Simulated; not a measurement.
# Be5Au: element swaps in one structure, part 4 of 4

Aim: put other elements on the sites of Be5Au (Be → Ca), relax each crystal within the symmetry of the start, and see how size, gap and stability follow.

DFT PBE, scalar-relativistic, plane waves, PAW.

**8. Changed: occupations.method tetrahedron, width left out**

input.yaml

```yaml
crystal:
  lattice:
    - [0.0, 4.8878754102, 4.8878754102]
    - [4.8878754102, 0.0, 4.8878754102]
    - [4.8878754102, 4.8878754102, 0.0]
  atoms:
    - { symbol: Ca, position: [0.374906355, 0.875280935, 0.374906355] }
    - { symbol: Ca, position: [0.374906355, 0.374906355, 0.875280935] }
    - { symbol: Ca, position: [0.374906355, 0.374906355, 0.374906355] }
    - { symbol: Ca, position: [0.875280935, 0.374906355, 0.374906355] }
    - { symbol: Ca, position: [0.75, 0.75, 0.75] }
    - { symbol: Au, position: [0.0, 0.0, 0.0] }
basis:
  ecutwfc: 420
kpoints:
  mp_grid: { grid: [6, 6, 6] }
hamiltonian:
  xc: pbe
scf:
  occupations: { method: tetrahedron }
output:
  forces: true
  eigenvalues: true
  stress: true
```

On the command line:

```bash
$ dft run input.yaml --threads 1 --pin off --max-ram 2560MiB --backend cpu --events-out ev --progress --plain --runs-dir out
```

Standard output (excerpt; [...] marks lines left out):

```text
Warning: output.forces, output.stress, relax.cell or npt_langevin: where a Kohn–Sham band that disperses or a degenerate level is filled in part under the method tetrahedron, the forces or the stress that this run publishes need not agree with its energy (scf.occupations.method in the [...]
Warning: RAYON_NUM_THREADS=1 ignored (pool sized by the plan → 1); use --threads N
[...]
Pseudopotentials: kind: paw
Pseudopotential: Ca, paw, valence charge 10, recommended cutoff 420 eV (normal), Ca.paw
Pseudopotential: Au, paw, valence charge 19, recommended cutoff 420 eV (normal), Au.paw
[...]
Fermi energy:    5.750198 eV
[...]
--- Forces (eV/Å), atoms counted from 1 ---
  atom   1  Ca    -0.00532101     0.00532101    -0.00532101
  atom   2  Ca    -0.00532101    -0.00532101     0.00532101
  atom   3  Ca     0.00532101     0.00532101     0.00532101
  atom   4  Ca     0.00532101    -0.00532101    -0.00532101
  atom   5  Ca    -0.00000000    -0.00000000     0.00000000
  atom   6  Au     0.00000000     0.00000000     0.00000000
[...]
--- Stress (GPa, compression-positive) ---
       -0.013109       0.000000      -0.000000
        0.000000      -0.013109       0.000000
       -0.000000       0.000000      -0.013109
  P = ⅓ Tr σ = -0.0131 GPa (-0.131 kbar)
--- Band table (eV; the first three rows and the last of 16) ---
[...]
```

Wall time 10 s (1 thread of Arm Neoverse V2, shared host); peak memory 0.43 GiB.

```tsv
run	ending	energy change	pressure (GPa)	gap (eV)	force (eV/Å)	cycles	time
step 7	converged	0	0.0	0.00	0.00	-	57 s
variant	converged	-0.7 meV/atom (σ→0)	0.0	0.00	0.01	8	10 s
```

Changing the smearing moves the energy by -0.7 meV/atom (σ→0 values).

**9. Side by side**

```tsv
swap	formula	volume (Å³/atom)	a (Å)	b (Å)	c (Å)	gap (eV)	space group	ΔH_f (eV/atom)
none	Be5Au	9.52	4.323	4.323	4.323	metal	F-43m (216)	-0.088
Be → Ca	Ca5Au	38.93	6.912	6.912	6.912	metal	F-43m (216)	0.242
```

Lengths are those of the computed cell. Formation energies count from the elements' standard states in the same functional (gases as molecules), at zero temperature and without zero-point motion.

**10. Outcome**

This closing draws on all 4 parts. Changes of volume or cell count from the first structure of part 1.

```
                                                                        quantity                                                                      value
                                                     relaxed cell (conventional)  a = 6.113 Å, b = 6.113 Å, c = 6.113 Å, α = 90.00°, β = 90.00°, γ = 90.00°
                                                            space group (0.01 Å)                                                            F-43m (No. 216)
                                                                          volume                                                               9.52 Å³/atom
         formation energy (elements from runs with the same settings, not shown)                                                              -0.09 eV/atom
                                                                 Be → Ca (Ca5Au)                        38.93 Å³/atom, gap none (metal), ΔH_f +0.24 eV/atom
step 8, run with occupations.method tetrahedron, width left out (against step 7)                                                              -0.7 meV/atom
```

**Reading.** The relaxed volume is 0.8 % larger than at the start. PBE usually gives cells somewhat too large. Be → Ca changes the volume per atom by +308.9 %. Both are metals at this level. Be5Au has the lowest formation energy in this structure (-0.09 eV/atom). Ca5Au lies above the elements, so it would not form from them in this structure. A negative value alone does not show stability: other structures and competing compounds were not computed. Spin-orbit coupling is left out for Au.
